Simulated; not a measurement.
**WSiH₂+ (quartet): from Hartree-Fock to the top rungs at a displaced geometry (v2), def2-SVP**

How much of the correlation energy of WSiH₂+ (quartet) does each wave-function method recover here?

Program: an electronic-structure code, Gaussian basis. Level of theory: def2-SVP, core rule «outside noble gas», up to 9 orbitals frozen. These are calculated values, not measurements.

Plan: UHF; CCSD(T) on ROHF; CCSD(T) on UHF; CISD as a restricted active space (open shells left free, so some higher excitations enter); CCSDT(Q) on ROHF; CCSDT(Q) on UHF.

22 further runs of the same task are left out: 3 for a known fault of the program, 10 that didn't finish, 9 set aside as unsound or not needed. Runs told in other sessions of the task aren't counted.

### Step 1. What is computed

The geometry is a PBE0/def2-TZVP stationary point (not a proven minimum) with its atoms shifted at random (size 0.100 Å). No spin-orbit coupling is included. Elements past krypton take def2 core potentials.

4 atoms, charge 1, spin multiplicity 4.

Atoms are counted from 1 here; the program's logs count them from 0.

Bond lengths: W1–Si2 2.356 Å, Si2–H3 1.460 Å, Si2–H4 1.555 Å. Angles: W1–Si2–H3 124.3°, W1–Si2–H4 120.6°, H3–Si2–H4 114.3°.

In the tables R marks a restricted open-shell determinant and U an unrestricted one; energies count from the table's Hartree-Fock row.

### Step 2. UHF

Contents of in.yaml:

```yaml
crystal:
  periodic: [false, false, false]
  atoms:
    - {symbol: W, position_ang: [0.021340, -0.000612, 0.338457]}
    - {symbol: Si, position_ang: [-0.134769, 0.007762, -2.012580]}
    - {symbol: H, position_ang: [-0.110022, 1.213540, -2.835499]}
    - {symbol: H, position_ang: [-0.026914, -1.318135, -2.817285]}
basis:
  gaussian: {orbitals: def2-SVP}
total_charge: 1
magnetization: {spin_polarized: true, initial_magnetization: 3}
hamiltonian: {xc: hf}
output: {orbitals: {seedname: orbitals}}
```

Launch:

```console
> dft run in.yaml --threads 1 --pin off --events-out ev --progress --plain --max-ram 2393MiB
```

The log of the run (excerpt; [...] marks lines left out):

```text
Functional definition: HF
  name "HF"
  cite "Fock, Z. Phys. 61, 126 (1930) doi:10.1007/BF01340294"
  parent pbe
[...]
588 factors; integrals over basis functions are off by at most 1.1e-3 eV
[...]
mean field -9688.53743321 eV, -356.0471835441 hartree, gradient 7.5e-6 eV, S^2 4.603156; 10 other end points of the search recorded, 0 dependent functions left out
reference -9688.53743321 eV, -356.0471835441 hartree; 16, 13 occupied and 44, 47 virtual orbitals, 588 factors
Total energy: -9688.53743321 eV, -356.0471835441 hartree
```

It took 7.5 s on 1 thread of Arm Neoverse V2, shared host.

From the report: ⟨S²⟩ of the determinant 4.603 (pure quartet: 3.75). The determinant of HF (⟨S²⟩ 4.60) is far from a pure spin state, so its energy mixes those of several spin states; that is harmless only where they are near-degenerate.

### Step 3. CCSD(T) on ROHF

Changes to in.yaml since step 2:

```diff
@@ -10,4 +10,3 @@
 total_charge: 1
-magnetization: {spin_polarized: true, initial_magnetization: 3}
-hamiltonian: {xc: hf}
-output: {orbitals: {seedname: orbitals}}
+magnetization: {spin_polarized: false, initial_magnetization: 3}
+correlation: {method: ccsd_t, electrons: outside_noble_gas}
```

Launched as before.

The log of the run (excerpt; [...] marks lines left out):

```text
Functional definition: HF
  name "HF"
  cite "Fock, Z. Phys. 61, 126 (1930) doi:10.1007/BF01340294"
  parent pbe
[...]
588 factors; integrals over basis functions are off by at most 1.1e-3 eV
[...]
mean field -9687.76045381 eV, -356.0186300777 hartree, gradient 4.1e-6 eV, S^2 3.750000; 22 other end points of the search recorded, 0 dependent functions left out
[...]
determinant -9687.76045381 eV, -356.0186300777 hartree, with singles and doubles -9693.66153860 eV, -356.2354909438 hartree
determinant -9687.61771741 eV, -356.0133846117 hartree, with singles and doubles -9693.59370950 eV, -356.2329982705 hartree
determinant -9687.34751189 eV, -356.0034547419 hartree, with singles and doubles -9693.38723093 eV, -356.2254103228 hartree
determinant -9687.16761216 eV, -355.9968435489 hartree, with singles and doubles -9692.70375396 eV, -356.2002930075 hartree
[...]
determinant -9687.61771741 eV, -356.0133846117 hartree, with singles and doubles -9693.60117686 eV, -356.2332726906 hartree
determinant -9687.34751189 eV, -356.0034547419 hartree, with singles and doubles -9693.39517764 eV, -356.2257023590 hartree
determinant -9687.16665736 eV, -355.9968084608 hartree, with singles and doubles -9693.26443933 eV, -356.2208978149 hartree
unrestricted determinant -9688.53743321 eV, -356.0471835441 hartree, S^2 4.6032
9 core orbitals not correlated: weight in the atoms' cores, before any rotation towards them, 0.999 or more for the frozen orbitals, at most 0.000 for the correlated occupied ones
reference -9687.76045381 eV, -356.0186300777 hartree; 7, 4 occupied and 44, 47 virtual orbitals, 588 factors
second order -4.90558941 eV of doubles, -0.03432242 eV of singles
cycle   1  -5.90746548 eV  change   -7.4e-7 eV  update   9.4e-6
perturbative correction -0.27068297 eV, -0.0099474158 hartree
Total energy: -9693.93860226 eV, -356.2456728456 hartree
```

Wall time 75 s (1 thread of Arm Neoverse V2, shared host).

From the report: correlation -6.1781 eV; T1 0.067; largest double amplitude 0.09.

### Step 4. CCSD(T) on UHF

Changes to in.yaml since step 3:

```diff
@@ -10,3 +10,3 @@
 total_charge: 1
-magnetization: {spin_polarized: false, initial_magnetization: 3}
+magnetization: {spin_polarized: true, initial_magnetization: 3}
 correlation: {method: ccsd_t, electrons: outside_noble_gas}
```

Launched as before.

The log of the run (excerpt; [...] marks lines left out):

```text
Functional definition: HF
  name "HF"
  cite "Fock, Z. Phys. 61, 126 (1930) doi:10.1007/BF01340294"
  parent pbe
[...]
588 factors; integrals over basis functions are off by at most 1.1e-3 eV
[...]
mean field -9688.53743321 eV, -356.0471835441 hartree, gradient 2.0e-6 eV, S^2 4.603155; 28 other end points of the search recorded, 0 dependent functions left out
determinant -9688.53743321 eV, -356.0471835441 hartree, with singles and doubles -9693.75362178 eV, -356.2388749383 hartree
determinant -9688.46092038 eV, -356.0443717493 hartree, with singles and doubles -9693.66529045 eV, -356.2356288218 hartree
determinant -9688.45632860 eV, -356.0442030046 hartree, with singles and doubles -9693.66246255 eV, -356.2355248983 hartree
determinant -9688.45115552 eV, -356.0440128973 hartree, with singles and doubles -9693.66989755 eV, -356.2357981294 hartree
[...]
determinant -9688.45115552 eV, -356.0440128973 hartree, with singles and doubles -9693.70407662 eV, -356.2370541870 hartree
determinant -9688.43793625 eV, -356.0435270981 hartree, with singles and doubles -9693.61670139 eV, -356.2338432067 hartree
determinant -9688.27977599 eV, -356.0377148159 hartree, with singles and doubles -9693.50422347 eV, -356.2297097192 hartree
determinant -9687.90340247 eV, -356.0238833439 hartree, with singles and doubles -9693.67627761 eV, -356.2360325924 hartree
9 core orbitals not correlated: weight in the atoms' cores, before any rotation towards them, 0.999 or more for the frozen orbitals, at most 0.000 for the correlated occupied ones
reference -9688.53743321 eV, -356.0471835441 hartree; 7, 4 occupied and 44, 47 virtual orbitals, 588 factors
second order -4.15844886 eV of doubles, -0.00000000 eV of singles
cycle   1  -5.25121984 eV  change   -2.7e-7 eV  update   6.3e-6
perturbative correction -0.21971662 eV, -0.0080744369 hartree
Total energy: -9694.00836968 eV, -356.2482367508 hartree
```

It took 86 s on 1 thread of Arm Neoverse V2, shared host.

From the report: ⟨S²⟩ of the determinant 4.603 (pure quartet: 3.75); correlation -5.4709 eV; T1 0.076; largest double amplitude 0.05. The determinant of CCSD(T) (⟨S²⟩ 4.60) is far from a pure spin state, so its energy mixes those of several spin states; high orders of coupled cluster remove much of that, low ones don't.

### Step 5. CISD as a restricted active space (open shells left free, so some higher excitations enter)

Changes to in.yaml since step 4:

```diff
@@ -10,3 +10,3 @@
 total_charge: 1
-magnetization: {spin_polarized: true, initial_magnetization: 3}
-correlation: {method: ccsd_t, electrons: outside_noble_gas}
+magnetization: {spin_polarized: false, initial_magnetization: 3}
+correlation: {active_space: {ras: {orbitals: [4, 3, 44], electrons: 11, max_holes: 2, max_particles: 2}, fixed_orbitals: true}}
```

Launched as before.

The log of the run (excerpt; [...] marks lines left out):

```text
Functional definition: HF
  name "HF"
  cite "Fock, Z. Phys. 61, 126 (1930) doi:10.1007/BF01340294"
  parent pbe
[...]
588 factors; integrals over basis functions are off by at most 1.1e-3 eV
[...]
mean field -9687.76045381 eV, -356.0186300777 hartree, gradient 4.1e-6 eV, S^2 3.750000; 14 other end points of the search recorded, 0 dependent functions left out
reference -9687.76045381 eV, -356.0186300777 hartree; 16, 13 occupied and 44, 47 virtual orbitals, 588 factors
state -9693.05981674 eV, -356.2133780733 hartree
Total energy: -9693.05981674 eV, -356.2133780733 hartree
```

It took 21 s on 1 thread of Arm Neoverse V2, shared host.

From the report: 413,037 determinants.

### Step 6. CCSDT(Q) on ROHF

Changes to in.yaml since step 5:

```diff
@@ -11,2 +11,2 @@
 magnetization: {spin_polarized: false, initial_magnetization: 3}
-correlation: {active_space: {ras: {orbitals: [4, 3, 44], electrons: 11, max_holes: 2, max_particles: 2}, fixed_orbitals: true}}
+correlation: {method: ccsdt_q, electrons: outside_noble_gas}
```

Launched as before.

The log of the run (excerpt; [...] marks lines left out):

```text
Functional definition: HF
  name "HF"
  cite "Fock, Z. Phys. 61, 126 (1930) doi:10.1007/BF01340294"
  parent pbe
[...]
1037 factors; integrals over basis functions are off by at most 1.9e-7 eV
[...]
mean field -9687.76047646 eV, -356.0186309102 hartree, gradient 3.8e-6 eV, S^2 3.750000; 22 other end points of the search recorded, 0 dependent functions left out
[...]
determinant -9687.76047646 eV, -356.0186309102 hartree, with singles and doubles -9693.66153967 eV, -356.2354909831 hartree
determinant -9687.61774040 eV, -356.0133854567 hartree, with singles and doubles -9693.59371083 eV, -356.2329983191 hartree
determinant -9687.34753343 eV, -356.0034555337 hartree, with singles and doubles -9693.38723040 eV, -356.2254103033 hartree
determinant -9687.16764040 eV, -355.9968445867 hartree, with singles and doubles -9692.70376330 eV, -356.2002933507 hartree
[...]
determinant -9687.61774040 eV, -356.0133854567 hartree, with singles and doubles -9693.60117740 eV, -356.2332727105 hartree
determinant -9687.34753343 eV, -356.0034555337 hartree, with singles and doubles -9693.39517742 eV, -356.2257023508 hartree
determinant -9687.16668177 eV, -355.9968093576 hartree, with singles and doubles -9693.26443794 eV, -356.2208977636 hartree
unrestricted determinant -9688.53745568 eV, -356.0471843697 hartree, S^2 4.6032
9 core orbitals not correlated: weight in the atoms' cores, before any rotation towards them, 0.999 or more for the frozen orbitals, at most 0.000 for the correlated occupied ones
reference -9687.76047646 eV, -356.0186309102 hartree; 7, 4 occupied and 44, 47 virtual orbitals, 1037 factors
second order -4.90560446 eV of doubles, -0.03432235 eV of singles
cycle   1  -5.41756399 eV  change   -4.7e-1 eV  update   1.3e-1
[...]
cycle  18  -6.22469569 eV  change    3.6e-7 eV  update   1.3e-6
perturbative correction -0.02298783 eV, -0.0008447873 hartree
Total energy: -9694.00815999 eV, -356.2482290449 hartree
```

It took 12 min on 1 thread of Arm Neoverse V2, shared host; peak memory 1.4 GiB.

From the report: correlation -6.2477 eV; T1 0.064; largest double amplitude 0.11.

### Step 7. CCSDT(Q) on UHF

Changes to in.yaml since step 6:

```diff
@@ -10,3 +10,3 @@
 total_charge: 1
-magnetization: {spin_polarized: false, initial_magnetization: 3}
+magnetization: {spin_polarized: true, initial_magnetization: 3}
 correlation: {method: ccsdt_q, electrons: outside_noble_gas}
```

Launched as before.

The log of the run (excerpt; [...] marks lines left out):

```text
Functional definition: HF
  name "HF"
  cite "Fock, Z. Phys. 61, 126 (1930) doi:10.1007/BF01340294"
  parent pbe
[...]
1037 factors; integrals over basis functions are off by at most 1.9e-7 eV
[...]
mean field -9688.53745568 eV, -356.0471843697 hartree, gradient 1.7e-6 eV, S^2 4.603156; 28 other end points of the search recorded, 0 dependent functions left out
determinant -9688.53745568 eV, -356.0471843697 hartree, with singles and doubles -9693.75362065 eV, -356.2388748965 hartree
determinant -9688.46094285 eV, -356.0443725752 hartree, with singles and doubles -9693.66529070 eV, -356.2356288309 hartree
determinant -9688.45635104 eV, -356.0442038290 hartree, with singles and doubles -9693.66242346 eV, -356.2355234617 hartree
determinant -9688.45117757 eV, -356.0440137077 hartree, with singles and doubles -9693.66989685 eV, -356.2357981036 hartree
[...]
determinant -9688.43795919 eV, -356.0435279413 hartree, with singles and doubles -9693.61670265 eV, -356.2338432530 hartree
determinant -9688.27979747 eV, -356.0377156053 hartree, with singles and doubles -9693.50421881 eV, -356.2297095482 hartree
determinant -9687.90343089 eV, -356.0238843884 hartree, with singles and doubles -9693.67619885 eV, -356.2360296981 hartree
9 core orbitals not correlated: weight in the atoms' cores, before any rotation towards them, 0.999 or more for the frozen orbitals, at most 0.000 for the correlated occupied ones
reference -9688.53745568 eV, -356.0471843697 hartree; 7, 4 occupied and 44, 47 virtual orbitals, 1037 factors
second order -4.15844967 eV of doubles, -0.00000000 eV of singles
cycle   1  -4.70884439 eV  change   -5.5e-1 eV  update   1.0e-1
[...]
cycle 144  -5.49092489 eV  change    2.4e-7 eV  update   5.8e-7
perturbative correction -0.03889752 eV, -0.0014294574 hartree
Total energy: -9694.06727809 eV, -356.2504015949 hartree
```

It took 22 min on 1 thread of Arm Neoverse V2, shared host; peak memory 1.2 GiB.

From the report: ⟨S²⟩ of the determinant 4.603 (pure quartet: 3.75); correlation -5.5298 eV; T1 0.152; largest double amplitude 0.11. The determinant of CCSDT(Q) (⟨S²⟩ 4.60) is far from a pure spin state, so its energy mixes those of several spin states; high orders of coupled cluster remove much of that, low ones don't.

### Step 8. Misses and costs

No level here is safe as a reference; RCCSDT(Q) serves as a yardstick only. Rows without a time are mean-field rows or come out of runs for another level: lower rungs of the coupled-cluster runs, or the Hartree-Fock search.

```csv
method,energy from the lowest ROHF (meV),from RCCSDT(Q) (meV),time
ROHF,0.0,+6247.7,
UHF,-777.0,+5470.7,
RMP2,-4939.9,+1307.8,
UMP2,-4935.4,+1312.3,
CISD,-5299.4,+948.3,21 s
RCCSD,-5907.5,+340.2,
UCCSD,-6028.2,+219.5,
RCCSD(T),-6178.1,+69.6,75 s
UCCSD(T),-6247.9,-0.2,86 s
RCCSDT,-6224.7,+23.0,
UCCSDT,-6267.9,-20.2,
RCCSDT(Q),-6247.7,0,12 min
UCCSDT(Q),-6306.8,-59.1,22 min
```

Among the levels timed on like hardware and quicker than the yardstick, those that no quicker one beats, quickest first: CISD (21 s, +948.3 meV); RCCSD(T) (75 s, +69.6 meV); UCCSD(T) (86 s, -0.2 meV).

### Step 9. Results

```
                     quantity        value
RCCSDT(Q) from the ROHF energy   -6.2477 eV
          RMP2 from RCCSDT(Q)  +1307.8 meV
          UMP2 from RCCSDT(Q)  +1312.3 meV
         RCCSD from RCCSDT(Q)   +340.2 meV
      RCCSD(T) from RCCSDT(Q)    +69.6 meV
      UCCSD(T) from RCCSDT(Q)     -0.2 meV
     UCCSDT(Q) from RCCSDT(Q)    -59.1 meV
                T1 diagnostic        0.067
```

**Reading.** RCCSD(T) misses by +69.6 meV, 1.1 % of the correlation energy. CCSD(T) misses by +69.6 meV on the restricted determinant and by -0.2 meV on the unrestricted one; the two need not hold the same state or core. Warnings: spin contamination; large T1 diagnostic.

With open shells the CI space here admits some higher excitations, so it is larger than plain CISD.
